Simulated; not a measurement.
# PrBOs4: what a guessed cell relaxes into, part 3 of 4

The task: take a trial cell of PrBOs4 to zero force and stress.

DFT PBE, scalar-relativistic, plane waves, PAW; 4f electrons in the core of a trivalent norm-conserving potential. Earlier steps stand in the parts before.

### Step 4. Another rough relaxation

The end of the coarse run is made exact in the group found at a tolerance of 0.06 Å and reduced to its primitive cell.

input.yaml

```yaml
crystal:
  lattice:
    - [3.7105734158, 0.0, 0.0]
    - [0.0, 3.7105734158, 0.0]
    - [0.0, 0.0, 7.7870243071]
  atoms:
    - { symbol: Pr, position: [0.5, 0.5, 0.5] }
    - { symbol: B, position: [0.0, 0.0, 0.0] }
    - { symbol: Os, position: [0.5, 0.0, 0.8344049246] }
    - { symbol: Os, position: [0.0, 0.5, 0.1655950754] }
    - { symbol: Os, position: [0.5, 0.0, 0.1655950754] }
    - { symbol: Os, position: [0.0, 0.5, 0.8344049246] }
basis:
  ecutwfc: 660
kpoints:
  mp_grid: { grid: [6, 6, 2] }
hamiltonian:
  xc: pbe
  pseudopotentials:
    kind: paw
    paw: { Pr: "pseudopotentials/pbe/nc/lanthanide_3plus/Pr.nc.paw" }
scf:
  occupations: { method: gaussian, width: 0.1 }
  lower_state_search: "off"
output:
  forces: true
  stress: true
  eigenvalues: true
relax:
  adjacent_minimum: "off"
  f_tol: 0.04
  max_steps: 70
  cell: { stress_tol: 0.4 }
```

On the command line:

```bash
$ dft run input.yaml --threads 1 --pin off --max-ram 2560MiB --backend cpu --events-out ev --progress --plain --runs-dir out
```

Standard output (excerpt; [...] marks lines left out):

```text
[...]
relax step   5: F+E_penalty+E_count = -46693.27733883 eV  Δ(F+E_penalty+E_count) = -7.782e-6 eV  max|allowed force component| = 1.499e-2 eV/Å  Δτ_max = 0.0000 Å  P = +0.121 GPa  Ω = 107.493 Å³  stress off target by 1.61e-1 GPa  SCF on the basis re-selected at this cell (its energy is not [...]
SCF converged after 6 iterations
Free energy (F): -46693.277339 eV
[...]
E sigma→0 (E₀):  -46693.258669 eV
[...]
    - [0.0, 0.0, 7.641431662907395]
  atoms:
    - { symbol: Pr, position: [0.5, 0.5, 0.49999999999999994] }
    - { symbol: B, position: [-6.0148976739220724e-36, -6.758311993170867e-38, 0.0] }
    - { symbol: Os, position: [0.5, 6.927269793000065e-37, 0.8356895493266795] }
    - { symbol: Os, position: [4.122570315834227e-36, 0.5, 0.16431045067332048] }
    - { symbol: Os, position: [0.5, -1.68957799829382e-38, 0.16431045067332048] }
    - { symbol: Os, position: [4.122570315834227e-36, 0.5, 0.8356895493266795] }
```

It took 66 s on 1 thread of Intel Xeon at 2.70GHz, shared host; peak memory 0.51 GiB.

### Step 5. Spin check on a coarse mesh

input.yaml

```yaml
crystal:
  lattice:
    - [3.7506220961, 0.0, 0.0]
    - [0.0, 3.7506220961, 0.0]
    - [0.0, 0.0, 7.6414316629]
  atoms:
    - { symbol: Pr, position: [0.5, 0.5, 0.5] }
    - { symbol: B, position: [0.0, 0.0, 0.0] }
    - { symbol: Os, position: [0.5, 0.0, 0.8356895493], spin: 1.0 }
    - { symbol: Os, position: [0.0, 0.5, 0.1643104507], spin: 1.0 }
    - { symbol: Os, position: [0.5, 0.0, 0.1643104507], spin: 1.0 }
    - { symbol: Os, position: [0.0, 0.5, 0.8356895493], spin: 1.0 }
basis:
  ecutwfc: 660
kpoints:
  mp_grid: { grid: [4, 4, 2] }
hamiltonian:
  xc: pbe
  pseudopotentials:
    kind: paw
    paw: { Pr: "pseudopotentials/pbe/nc/lanthanide_3plus/Pr.nc.paw" }
scf:
  occupations: { method: gaussian, width: 0.1 }
  lower_state_search: "off"
output:
  forces: true
  stress: true
  eigenvalues: true
  populations: true
magnetization:
  spin_polarized: true
```

On the command line:

```bash
$ dft run input.yaml --threads 1 --pin off --max-ram 2560MiB --backend cpu --events-out ev --progress --plain --runs-dir out
```

Standard output (excerpt; [...] marks lines left out):

```text
[...]
SCF converged after 14 iterations
Magnetization: -0.0000 μB (39.0000 up, 39.0000 down)
Absolute magnetization: 0.0000 μB (∫|ρ↑−ρ↓|, with the PAW one-centre terms)
Spin contamination: 0.0000 ħ² per cell (⟨S²⟩ above its minimum at these occupations)
[...]
        0.000000       0.000000       2.525983
  P = ⅓ Tr σ = -0.1019 GPa (-1.019 kbar)
--- Band table (eV; the first three rows and the last of 24) ---
[...]
--- Löwdin populations: 6 sites ---
  site symbol       q [e]    m [muB]
     0     Pr     11.1494     0.0000
     1      B      3.9525     0.0000
     2     Os     15.6068    -0.0000
     3     Os     15.6068    -0.0000
     4     Os     15.6068    -0.0000
     5     Os     15.6068    -0.0000
  spilling = 0.006039 (of n_electrons = 78.000000)
```

Wall time 21 s (1 thread of Intel Xeon at 2.70GHz, shared host); peak memory 0.57 GiB.

Site by site:

| atom | Löwdin electrons |
| --- | --- |
| Pr1 | 11.15 |
| B2 | 3.95 |
| Os3 | 15.61 |
| Os4 | 15.61 |
| Os5 | 15.61 |
| Os6 | 15.61 |

The Löwdin counts miss 0.47 of the 78 electrons, which the atomic orbitals do not span, so they are no charges.

The same cell is solved with trial moments on Os. The largest site moment that stays is 0.00 μB and the cell's total 0.00 μB. The workflow keeps spin only above 0.25 μB on a site, so the next run goes without spin.

(Continued in part 4 of 4.)
